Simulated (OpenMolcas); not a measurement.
# Tc²⁺ among point charges: CASSCF levels and susceptibility, part 2 of 2

How does a field of 8 point charges split the states of Tc²⁺, and what χT follows?

OpenMolcas 26.06; ANO-RCC-VDZP, DKH2, active space 5 electrons in 5 orbitals (4d), orbitals: per spin and parity. Surroundings: 8 point charges of -1.2 e arranged as a cube (Oh), 1.79 Å from the ion. The active orbitals were held to one l.

## 6. State interaction with spin-orbit coupling

The input, a.inp:

```
&RASSI
NrOfJobIphs=3 1 24 75
1
1 2 3 4 5 6 7 8 9 10 11 12 13 14 15 16 17 18 19 20 21 22 23 24
1 2 3 4 5 6 7 8 9 10 11 12 13 14 15 16 17 18 19 20 21 22 23 24 25 26 27
28 29 30 31 32 33 34 35 36 37 38 39 40 41 42 43 44 45 46 47 48 49 50 51
52 53 54 55 56 57 58 59 60 61 62 63 64 65 66 67 68 69 70 71 72 73 74 75
IphNames
JOB001
JOB002
JOB003
EJob
SpinOrbit
DIPRint=1.0
SOCoupling=1000.0
Subsets=2
Property=9
'ANGMOM' 1 'ANGMOM' 2 'ANGMOM' 3 'MLTPL  1' 1 'MLTPL  1' 2 'MLTPL  1' 3
'AMFI' 1 'AMFI' 2 'AMFI' 3
SOProperty=3
'ANGMOM' 1 'ANGMOM' 2 'ANGMOM' 3
```

The log of the run:

```text
SPIN-FREE ENERGIES:
  (Shifted by EMIN (a.u.) =      -4287.4983727293)

 SF State       Relative EMIN(au)   Rel lowest level(eV)    D:o, cm**(-1)      L_eff

     1             0.0000000000        0.0000000000              0.0000         0.0
     2             0.0453527434        1.2341110187           9953.7766         3.1
     3             0.0453527434        1.2341110187           9953.7766         3.1
     4             0.0453527434        1.2341110187           9953.7766         3.1
    26             0.0471670614        1.2834811262          10351.9734         4.5
    27             0.0471670614        1.2834811262          10351.9734         4.5
    28             0.0471670614        1.2834811262          10351.9734         4.5
     5             0.0682403186        1.8569136678          14977.0188         3.3
     6             0.0682403186        1.8569136678          14977.0188         3.3
     7             0.0682403186        1.8569136678          14977.0188         3.3
    29             0.0941080838        2.5608114168          20654.3370         5.3
    30             0.0941080838        2.5608114168          20654.3370         5.3
    31             0.0941080838        2.5608114168          20654.3370         5.3
    32             0.0973295970        2.6484732577          21361.3774         4.8
     8             0.1002963496        2.7292027093          22012.5044         3.9
     9             0.1018428662        2.7712855676          22351.9255         3.9
    10             0.1018428662        2.7712855676          22351.9255         3.9
    33             0.1049526088        2.8559059750          23034.4351         4.9
    34             0.1049526088        2.8559059750          23034.4351         4.9
    35             0.1049526088        2.8559059750          23034.4351         4.9
    36             0.1135138854        3.0888701797          24913.4182         4.7
    37             0.1135138854        3.0888701797          24913.4182         4.7
    11             0.1195721310        3.2537234406          26243.0494         3.0
    12             0.1195721310        3.2537234406          26243.0494         3.0
    13             0.1195721310        3.2537234406          26243.0494         3.0
    15             0.1263381930        3.4378373670          27728.0283         2.1
    14             0.1263381930        3.4378373670          27728.0283         2.1
    38             0.1327360672        3.6119323947          29132.1994         3.9
    39             0.1327360672        3.6119323947          29132.1994         3.9
    40             0.1327360672        3.6119323947          29132.1994         3.9
    41             0.1413909742        3.8474444094          31031.7319         5.7
    42             0.1421158847        3.8671702295          31190.8314         3.9
    43             0.1421158847        3.8671702295          31190.8314         3.9
    44             0.1421158847        3.8671702295          31190.8314         3.9
    45             0.1512774223        4.1164683677          33201.5565         4.5
    46             0.1512774223        4.1164683677          33201.5565         4.5
    47             0.1568669043        4.2685659221          34428.3060         4.3
    48             0.1568669043        4.2685659221          34428.3060         4.3
    49             0.1568669043        4.2685659221          34428.3060         4.3
    16             0.1597349876        4.3466104447          35057.7775         3.0
Eigenvalues of complex Hamiltonian:
   -----------------------------------
  (Shifted by EMIN (a.u.) =      -4287.4983727293)

 SO State       Relative EMIN(au)   Rel lowest level(eV)    D:o, cm**(-1)     J-value

     1            -0.0007981346        0.0000000000              0.0000         2.0
     2            -0.0007981346        0.0000000000              0.0000         2.0
     3            -0.0007966887        0.0000393430              0.3173         2.0
     4            -0.0007966887        0.0000393430              0.3173         2.1
     5            -0.0007966887        0.0000393430              0.3173         1.6
     6            -0.0007966887        0.0000393430              0.3173         2.1
     7             0.0404271044        1.1217959003           9047.8941         3.1
     8             0.0404271044        1.1217959003           9047.8941         3.1
     9             0.0404271044        1.1217958997           9047.8941         3.2
    10             0.0404271044        1.1217958997           9047.8941         3.2
    11             0.0424418922        1.1766210705           9490.0889         3.2
    12             0.0424418922        1.1766210705           9490.0889         3.2
    13             0.0438697087        1.2154739349           9803.4584         2.5
    14             0.0438697087        1.2154739349           9803.4584         2.5
    15             0.0446373758        1.2363632225           9971.9419         2.6
    16             0.0446373758        1.2363632225           9971.9419         2.6
    17             0.0446373758        1.2363632226           9971.9419         2.9
    18             0.0446373758        1.2363632226           9971.9419         2.9
    19             0.0494890595        1.3683842615          11036.7634         3.2
    20             0.0494890595        1.3683842615          11036.7634         3.2
    21             0.0494890595        1.3683842616          11036.7634         3.2
    22             0.0494890595        1.3683842616          11036.7634         3.2
    23             0.0548208271        1.5134690483          12206.9511         3.8
    24             0.0548208271        1.5134690483          12206.9511         3.8
    25             0.0673290374        1.8538347904          14952.1860         2.5
    26             0.0673290374        1.8538347904          14952.1860         2.5
    27             0.0678448340        1.8678703309          15065.3902         2.9
    28             0.0678448340        1.8678703310          15065.3902         2.6
    29             0.0678448340        1.8678703309          15065.3902         2.9
    30             0.0678448340        1.8678703310          15065.3902         2.6
    31             0.0680537576        1.8735554322          15111.2437         3.3
    32             0.0680537576        1.8735554322          15111.2437         3.3
    33             0.0682468556        1.8788098966          15153.6238         3.7
    34             0.0682468556        1.8788098966          15153.6238         3.1
    35             0.0682468556        1.8788098966          15153.6238         3.7
    36             0.0682468556        1.8788098966          15153.6238         3.0
    37             0.0909063108        2.4954050824          20126.7993         4.2
    38             0.0909063108        2.4954050824          20126.7993         4.2
    39             0.0926552079        2.5429949984          20510.6379         3.9
    40             0.0926552079        2.5429949984          20510.6379         3.9
    41             0.0926552079        2.5429949979          20510.6379         4.3
Weights of the five most important spin-orbit-free states for each spin-orbit state.

 SO State  Total energy (au)           Spin-free states, spin, and weights
 -------------------------------------------------------------------------------------------------------
    1        -0.000798       1 2.5  0.9865    3 1.5  0.0040    2 1.5  0.0040    4 1.5  0.0040   19 1.5  0.0004
    2        -0.000798       1 2.5  0.9865    4 1.5  0.0040    2 1.5  0.0040    3 1.5  0.0040   18 1.5  0.0004
    3        -0.000797       1 2.5  0.9866    2 1.5  0.0050    4 1.5  0.0036    3 1.5  0.0032   17 1.5  0.0006
    4        -0.000797       1 2.5  0.9866    2 1.5  0.0059    4 1.5  0.0044    3 1.5  0.0014   17 1.5  0.0007
    5        -0.000797       1 2.5  0.9866    3 1.5  0.0055    2 1.5  0.0037    4 1.5  0.0026   19 1.5  0.0005
    6        -0.000797       1 2.5  0.9866    3 1.5  0.0056    4 1.5  0.0051    2 1.5  0.0011   19 1.5  0.0006
    7         0.040427      28 0.5  0.3692    4 1.5  0.1695    3 1.5  0.1256    2 1.5  0.1208   27 0.5  0.0992
    8         0.040427      28 0.5  0.3690    4 1.5  0.1695    3 1.5  0.1258    2 1.5  0.1207   27 0.5  0.0986
    9         0.040427      26 0.5  0.2820   27 0.5  0.2727    2 1.5  0.1566    3 1.5  0.1515    4 1.5  0.1078
   10         0.040427      26 0.5  0.2828   27 0.5  0.2720    2 1.5  0.1565    3 1.5  0.1517    4 1.5  0.1078
   11         0.042442       2 1.5  0.2296    3 1.5  0.2296    4 1.5  0.2296   27 0.5  0.0977   26 0.5  0.0977
   12         0.042442       2 1.5  0.2296    3 1.5  0.2296    4 1.5  0.2296   27 0.5  0.0977   26 0.5  0.0977
```

Time for these steps: 34 s (1 thread, shared host).

States without spin-orbit coupling:

```
state  degeneracy  E (cm-1)  free-ion L (%)
  6A1           1         0         S (100)
  4T1           3      9954          G (57)
  2T2           3     10352          I (31)
  4T2           3     14977          G (46)
  2T1           3     20654          I (57)
  2A2           1     21361          I (54)
  4A1           1     22013         G (100)
   4E           2     22352          G (94)
  2T2           3     23034          I (47)
   2E           2     24913          I (35)
  4T2           3     26243          D (54)
   4E           2     27728          D (94)
  2T1           3     29132          F (39)
  2A1           1     31032          I (88)
  2T2           3     31191          G (40)
   2E           2     33202          I (46)
  2T2           3     34428          D (48)
  4A2           1     35058         F (100)
  2A1           1     35096          G (82)
  4T1           3     35580          P (44)
   2E           2     38389          G (76)
  2T1           3     39137          H (70)
  2T2           3     40419          F (50)
  2A2           1     40918          F (78)
```

With spin-orbit coupling:

| E (cm-1) | Degeneracy | Label | 2S+1 | g |
| --- | --- | --- | --- | --- |
| 0.0 | 2 | Γ7 | 6 | 3.33 3.33 3.33 |
| 0.3 | 4 | Γ8 | 6 |  |
| 9048 | 4 | Γ8 | 2 |  |
| 9490 | 2 | Γ7 | 4 | 2.49 2.49 2.49 |
| 9803 | 2 | Γ6 | 4 | 2.85 2.85 2.85 |
| 9972 | 4 | Γ8 | 4 |  |
| 11037 | 4 | Γ8 | 4 |  |
| 12207 | 2 | Γ7 | 2 | 2.43 2.43 2.43 |
| 14952 | 2 | Γ7 | 4 | 2.67 2.67 2.67 |
| 15065 | 4 | Γ8 | 4 |  |
| 15111 | 2 | Γ6 | 4 | 2.50 2.50 2.50 |
| 15154 | 4 | Γ8 | 4 |  |
| 20127 | 2 | Γ6 | 2 | 0.50 0.50 0.50 |
| 20511 | 4 | Γ8 | 2 |  |
| 21399 | 2 | Γ7 | 2 | 1.40 1.40 1.40 |
| 22035 | 2 | Γ7 | 4 | 1.60 1.60 1.60 |
| 22166 | 4 | Γ8 | 4 |  |
| 22460 | 4 | Γ8 | 4 |  |
| 22676 | 2 | Γ6 | 4 | 2.06 2.06 2.06 |
| 23505 | 4 | Γ8 | 2 |  |
| 23658 | 2 | Γ7 | 2 | 1.44 1.44 1.44 |
| 24888 | 4 | Γ8 | 2 |  |
| 26158 | 2 | Γ7 | 4 | 2.59 2.59 2.59 |
| 26193 | 4 | Γ8 | 4 |  |

The table of states holds 24 of 43 computed; the rest, higher up, is left out. Principal g values are given for doublets only; a zero marks a field direction without first-order Zeeman splitting.

Powder χT (cm³ K/mol): 4.35 at 2 K, 4.36 at 5 K, 4.36 at 10 K, 4.36 at 20 K, 4.36 at 50 K, 4.36 at 100 K, 4.36 at 150 K, 4.36 at 200 K, 4.36 at 250 K, 4.36 at 300 K.

A ligand-field fit to the states below 45000 cm-1 gives 10Dq = -14979 cm-1, B = 709 cm-1 and C = 3082 cm-1 (C/B = 4.35), with a deviation of 644 cm-1.

Orbitals of the lowest block (energies include the constant potential of the surroundings):

```
shell     space  energy (hartree)  mean occupation  ⟨r²⟩ (bohr²)
   1s  inactive         -775.1850            2.000       0.00155
   2s  inactive         -111.6209            2.000        0.0262
   2p  inactive          -99.4889            6.000        0.0207
   3s  inactive          -18.8933            2.000         0.195
   3p  inactive          -14.7918            6.000         0.199
   3d  inactive           -8.1365           10.000         0.189
   4s  inactive           -1.1242            2.000          1.28
   4p  inactive            0.1098            6.000          1.57
   4d      RAS2                              5.000          3.48
```

## 7. Outcome

This closing draws on all 2 parts.

| quantity | value |
| --- | --- |
| method | CASSCF |
| spin-free ground state | 6A1, 1-fold in its orbital part |
| lowest level | 2-fold Γ7, g = 3.33, 3.33, 3.33 |
| next level | 0.3 cm⁻¹ |
| χT at 300 K | 4.36 cm³ K/mol |
| effective moment at 300 K | 5.90 μB |

What this shows: The spin-free ground state (6A1) comes to 100 % from free-ion S terms and keeps the highest spin of the shell. χT at 300 K is 4.36, against 4.39 cm³ K/mol for the spin alone, as a half-filled shell (L = 0) has no orbital moment. An active space of the d shell alone favours high spin; real ions in strong fields can be low spin. A ligand-field fit to the states below 45000 cm-1 gives 10Dq = -14979 cm-1, B = 709 cm-1 and C = 3082 cm-1 (C/B = 4.35), with a deviation of 644 cm-1. The field of point charges can differ much from that of real complexes. With metal d orbitals alone active, the gaps between spin states are rough; where two lie within a few thousand cm-1, their order is open. This is an electrostatic model: the charges have no orbitals.

Cost: the OpenMolcas run behind this took 34 s on one thread (processor not recorded). Command: `OMP_NUM_THREADS=1 MOLCAS_MEM=1689 MOLCAS_PROJECT=a pymolcas a.inp > a.log`.
